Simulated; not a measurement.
# GaH₄+ (singlet): correlated methods under varied settings at distance Ga1–H2 = 1.684 Å

What do other methods and options give for GaH₄+ (singlet) at this geometry, and how long do they take?

Method: the settings change from run to run; program: unnamed code, Gaussian basis.

35 further runs of the same task are left out: 22 for a known fault of the program, 10 that didn't finish, 3 set aside as unsound or not needed.

### Step 1. The system

The geometry derives from a PBE0/def2-TZVP stationary point (not a proven minimum). One bond is set to the value named and the two fragments are kept rigid. No spin-orbit coupling is included. The filled d shell of Ga may be among the frozen orbitals whatever the setting's name suggests; the logs give the count.

5 atoms, charge 1, spin multiplicity 1.

Atoms are counted from 1 here; the program's logs count them from 0.

Bond lengths: Ga1–H2 1.684 Å, Ga1–H4 1.527 Å, H3–H5 0.765 Å. Angles: H2–Ga1–H4 169.3°.

### Step 2. CCSDT on RHF/cc-pVDZ

Input file in.yaml:

```yaml
crystal:
  periodic: [false, false, false]
  atoms:
    - {symbol: Ga, position_ang: [0.000000, -0.002131, -0.054994]}
    - {symbol: H, position_ang: [0.000000, 1.674500, -0.212352]}
    - {symbol: H, position_ang: [0.000000, 0.380391, 2.107090]}
    - {symbol: H, position_ang: [0.000000, -1.522804, -0.197715]}
    - {symbol: H, position_ang: [0.000000, -0.384653, 2.107090]}
basis:
  gaussian: {orbitals: cc-pVDZ}
total_charge: 1
magnetization: {spin_polarized: false}
correlation: {method: ccsdt, electrons: outside_noble_gas}
output: {forces: true}
```

Launch:

```console
> dft run in.yaml --threads 1 --pin off --events-out ev --progress --plain --max-ram 2393MiB
```

Log (excerpt; [...] marks lines left out):

```text
Functional definition: HF
  name "HF"
  cite "Fock, Z. Phys. 61, 126 (1930) doi:10.1007/BF01340294"
  parent pbe
[...]
911 factors; integrals over basis functions are off by at most 2.6e-7 eV
[...]
mean field -52387.72915609 eV, -1925.2135368080 hartree, gradient 1.6e-6 eV, S^2 0.000000; 0 other end points of the search recorded, 0 dependent functions left out
14 core orbitals not correlated: weight in the atoms' cores, before any rotation towards them, 0.998 or more for the frozen orbitals, at most 0.001 for the correlated occupied ones
reference -52387.72915609 eV, -1925.2135368080 hartree; 3, 3 occupied and 30, 30 virtual orbitals, 911 factors
second order -2.14764547 eV of doubles, -0.00000000 eV of singles
cycle   1  -2.63002287 eV  change   -4.8e-1 eV  update   5.5e-2
[...]
cycle  12  -2.87838874 eV  change   -7.6e-8 eV  update   1.9e-7
[...]
Total energy: -52390.60754483 eV, -1925.3193156432 hartree
Atom 0 at     0.000000    -0.002131    -0.054994 Å, force     0.000000     2.022357    -0.212783 eV/Å
Atom 1 at     0.000000     1.674500    -0.212352 Å, force    -0.000000    -1.711271     0.130841 eV/Å
Atom 2 at     0.000000     0.380391     2.107090 Å, force     0.000000     0.253323     0.066371 eV/Å
Atom 3 at     0.000000    -1.522804    -0.197715 Å, force     0.000000    -0.310435    -0.064469 eV/Å
Atom 4 at     0.000000    -0.384653     2.107090 Å, force     0.000000    -0.253975     0.080040 eV/Å
Dipole moment:    -0.000000    -0.006398     0.212228 e Å
```

Wall time 5 s (1 thread of Arm Neoverse V1, shared host).

From the report: correlation -2.8784 eV; T1 0.010; largest double amplitude 0.10.

### Step 3. MRCISD+Q(2,2)/cc-pVDZ

in.yaml, as its differences from that of step 2:

```diff
@@ -11,4 +11,3 @@
 total_charge: 1
-magnetization: {spin_polarized: false}
-correlation: {method: ccsdt, electrons: outside_noble_gas}
-output: {forces: true}
+correlation: {method: fic_mrcisd_q, electrons: outside_noble_gas, active_space: {window: {electrons: 2, orbitals: 2}}}
+scf: {lower_state_search: full}
```

Same command.

Log (excerpt; [...] marks lines left out):

```text
Functional definition: HF
  name "HF"
  cite "Fock, Z. Phys. 61, 126 (1930) doi:10.1007/BF01340294"
  parent pbe
[...]
492 factors; integrals over basis functions are off by at most 1.5e-3 eV
[...]
mean field -52387.72906277 eV, -1925.2135333785 hartree, gradient 9.3e-6 eV, S^2 0.000000; 0 other end points of the search recorded, 0 dependent functions left out
reference -52387.72906277 eV, -1925.2135333785 hartree; 17, 17 occupied and 30, 30 virtual orbitals, 492 factors
state -52388.22516292 eV, -1925.2317647228 hartree
contracted CI cycle   1: correlation 0.00000000 eV, 0.0000000000 hartree, residual 1.16e1 eV
contracted CI cycle   2: correlation -2.21799812 eV, -0.0815099276 hartree, residual 2.03e0 eV
contracted CI cycle   3: correlation -2.28753941 eV, -0.0840655228 hartree, residual 5.19e-1 eV
[...]
contracted CI cycle   2: correlation -2.20998272 eV, -0.0812153669 hartree, residual 2.01e0 eV
contracted CI cycle   3: correlation -2.28363366 eV, -0.0839219890 hartree, residual 5.15e-1 eV
contracted CI cycle   4: correlation -2.28926831 eV, -0.0841290588 hartree, residual 1.96e-1 eV
contracted CI cycle   5: correlation -2.29004023 eV, -0.0841574261 hartree, residual 7.03e-2 eV
contracted CI cycle   6: correlation -2.29014240 eV, -0.0841611811 hartree, residual 2.62e-2 eV
contracted CI cycle   7: correlation -2.29015500 eV, -0.0841616441 hartree, residual 8.08e-3 eV
contracted CI cycle   8: correlation -2.29015608 eV, -0.0841616837 hartree, residual 2.52e-3 eV
contracted CI cycle   9: correlation -2.29015618 eV, -0.0841616874 hartree, residual 8.54e-4 eV
state -52388.21284368 eV, -1925.2313119993 hartree; corrected -52390.63294475 eV, -1925.3202490732 hartree
state -52388.22516292 eV, -1925.2317647228 hartree; corrected -52390.63597570 eV, -1925.3203604585 hartree
Total energy: -52390.63597570 eV, -1925.3203604585 hartree
```

It took 2.1 s on 1 thread of Arm Neoverse V1, shared host.

From the report: 4 determinants; active occupations 1.96, 0.04.

### Step 4. CCSD on UHF/cc-pVDZ

in.yaml, as its differences from that of step 3:

```diff
@@ -11,3 +11,4 @@
 total_charge: 1
-correlation: {method: fic_mrcisd_q, electrons: outside_noble_gas, active_space: {window: {electrons: 2, orbitals: 2}}}
-scf: {lower_state_search: full}
+magnetization: {spin_polarized: true, initial_magnetization: 0}
+correlation: {method: ccsd, electrons: outside_noble_gas}
+accuracy: high
```

The command is unchanged.

Log (excerpt; [...] marks lines left out):

```text
Functional definition: HF
  name "HF"
  cite "Fock, Z. Phys. 61, 126 (1930) doi:10.1007/BF01340294"
  parent pbe
[...]
1012 factors; integrals over basis functions are off by at most 4.4e-9 eV
[...]
mean field -52387.72915612 eV, -1925.2135368091 hartree, gradient 4.1e-8 eV, S^2 0.000000; 0 other end points of the search recorded, 0 dependent functions left out
14 core orbitals not correlated: weight in the atoms' cores, before any rotation towards them, 0.998 or more for the frozen orbitals, at most 0.001 for the correlated occupied ones
reference -52387.72915612 eV, -1925.2135368091 hartree; 3, 3 occupied and 30, 30 virtual orbitals, 1012 factors
second order -2.14764548 eV of doubles, -0.00000000 eV of singles
cycle   1  -2.63002312 eV  change   -4.8e-1 eV  update   5.3e-2
[...]
cycle  20  -2.84158441 eV  change  -3.1e-10 eV  update  3.9e-10
Total energy: -52390.57074052 eV, -1925.3179631100 hartree
```

Run time: 1.7 s. Hardware: 1 thread of Arm Neoverse V1, shared host.

From the report: ⟨S²⟩ of the determinant 0.000 (pure singlet: 0.00); correlation -2.8416 eV; T1 0.010; largest double amplitude 0.09.

### Step 5. CISD/6-31G

in.yaml, as its differences from that of step 4:

```diff
@@ -9,6 +9,6 @@
 basis:
-  gaussian: {orbitals: cc-pVDZ}
+  gaussian: {orbitals: 6-31G}
 total_charge: 1
-magnetization: {spin_polarized: true, initial_magnetization: 0}
-correlation: {method: ccsd, electrons: outside_noble_gas}
-accuracy: high
+correlation: {active_space: {ras: {orbitals: [17, 0, 20], electrons: 34, max_holes: 2, max_particles: 2}, fixed_orbitals: true}}
+scf: {lower_state_search: off}
+output: {forces: true}
```

Same command.

Log (excerpt; [...] marks lines left out):

```text
Functional definition: HF
  name "HF"
  cite "Fock, Z. Phys. 61, 126 (1930) doi:10.1007/BF01340294"
  parent pbe
[...]
380 factors; integrals over basis functions are off by at most 1.2e-3 eV
[...]
mean field -52379.29909469 eV, -1924.9037377658 hartree, gradient 3.0e-6 eV, S^2 0.000000; 0 other end points of the search recorded, 0 dependent functions left out
reference -52379.29909469 eV, -1924.9037377658 hartree; 17, 17 occupied and 20, 20 virtual orbitals, 380 factors
state -52386.07758468 eV, -1925.1528426784 hartree
[...]
Total energy: -52386.07758468 eV, -1925.1528426784 hartree
Atom 0 at     0.000000    -0.002131    -0.054994 Å, force     0.000000     1.906481    -0.569205 eV/Å
Atom 1 at     0.000000     1.674500    -0.212352 Å, force    -0.000000    -1.744283     0.160943 eV/Å
Atom 2 at     0.000000     0.380391     2.107090 Å, force    -0.000000    -0.532139     0.211045 eV/Å
Atom 3 at     0.000000    -1.522804    -0.197715 Å, force     0.000000    -0.163647    -0.022698 eV/Å
Atom 4 at     0.000000    -0.384653     2.107090 Å, force     0.000000     0.533588     0.219916 eV/Å
Dipole moment:    -0.000000    -0.012053     0.149418 e Å
Checks for a lower state left out: starts, cluster_reference, orbital_swaps, neighbouring_geometries, increment
```

Wall time 13 s (1 thread of Arm Neoverse V1, shared host).

From the report: 91,905 determinants.

### Step 6. BCCD on UHF/def2-SVPD

in.yaml, as its differences from that of step 5:

```diff
@@ -9,6 +9,7 @@
 basis:
-  gaussian: {orbitals: 6-31G}
+  gaussian: {orbitals: def2-SVPD, point_charges: [{charge: -1.00, position_ang: [3.389, 0.898, 0.383]}]}
 total_charge: 1
-correlation: {active_space: {ras: {orbitals: [17, 0, 20], electrons: 34, max_holes: 2, max_particles: 2}, fixed_orbitals: true}}
-scf: {lower_state_search: off}
+magnetization: {spin_polarized: true, initial_magnetization: 0}
+correlation: {method: bccd, electrons: outside_noble_gas}
+accuracy: high
 output: {forces: true}
```

Launched as before.

Log (excerpt; [...] marks lines left out):

```text
Functional definition: HF
  name "HF"
  cite "Fock, Z. Phys. 61, 126 (1930) doi:10.1007/BF01340294"
  parent pbe
[...]
1346 factors; integrals over basis functions are off by at most 4.7e-9 eV
[...]
mean field -52386.12873855 eV, -1925.1547225482 hartree, gradient 5.8e-9 eV, S^2 0.000000; 0 other end points of the search recorded, 0 dependent functions left out
14 core orbitals not correlated: weight in the atoms' cores, before any rotation towards them, 0.999 or more for the frozen orbitals, at most 0.001 for the correlated occupied ones
reference -52386.12873855 eV, -1925.1547225482 hartree; 3, 3 occupied and 53, 53 virtual orbitals, 1346 factors
second order -2.22474725 eV of doubles, -0.00000000 eV of singles
cycle   1  -2.70948637 eV  change   -4.8e-1 eV  update   5.3e-2
[...]
cycle  21  -2.91593694 eV  change   2.2e-10 eV  update  2.9e-10
[...]
Total energy: -52389.04467548 eV, -1925.2618812541 hartree
Atom 0 at     0.000000    -0.002131    -0.054994 Å, force     1.537971     2.436956    -0.070863 eV/Å
Atom 1 at     0.000000     1.674500    -0.212352 Å, force    -0.219623    -1.776164     0.110191 eV/Å
Atom 2 at     0.000000     0.380391     2.107090 Å, force     0.066637     0.183702     0.054934 eV/Å
Atom 3 at     0.000000    -1.522804    -0.197715 Å, force    -0.151363    -0.311056    -0.067473 eV/Å
Atom 4 at     0.000000    -0.384653     2.107090 Å, force     0.017844    -0.165815     0.064482 eV/Å
Dipole moment:     0.202555     0.053065     0.221483 e Å
```

It took 23 s on 1 thread of Arm Neoverse V1, shared host; peak memory 0.64 GiB.

From the report: ⟨S²⟩ of the determinant 0.000 (pure singlet: 0.00); correlation -2.9159 eV; largest double amplitude 0.06.

### Step 7. The runs in one table

Where basis and cores are those of an earlier FCI/cc-pVDZ run (-52390.6087 eV), and the state is the same kind, the miss against it is given.

| level | correlated | functions | energy (eV) | from FCI (meV) | time |
| --- | --- | --- | --- | --- | --- |
| CCSDT on RHF/cc-pVDZ | outside noble gas | 47 | -52390.6075 | 1.1 | 5 s |
| MRCISD+Q(2,2)/cc-pVDZ | outside noble gas | 47 | -52390.6360 | -27.3 | 2.1 s |
| CCSD on UHF/cc-pVDZ | outside noble gas | 47 | -52390.5707 | 37.9 | 1.7 s |
| CISD/6-31G | all | 37 | -52386.0776 |  | 13 s |
| BCCD on UHF/def2-SVPD (beside a point charge) | outside noble gas | 70 | -52389.0447 |  | 23 s |

### Step 8. What came out

| quantity | value |
| --- | --- |
| runs | 5 |
| quickest | CCSD on UHF/cc-pVDZ, 1.7 s |
| slowest | BCCD on UHF/def2-SVPD (beside a point charge), 23 s |

In words: Total energies in different bases, with other cores or another treatment of relativity can't be set against each other. BCCD on UHF/def2-SVPD (beside a point charge) took 13 times as long as CCSD on UHF/cc-pVDZ; the jobs differ in more than the method. Among the correlated runs with a miss given, it spans -27 to +38 meV.
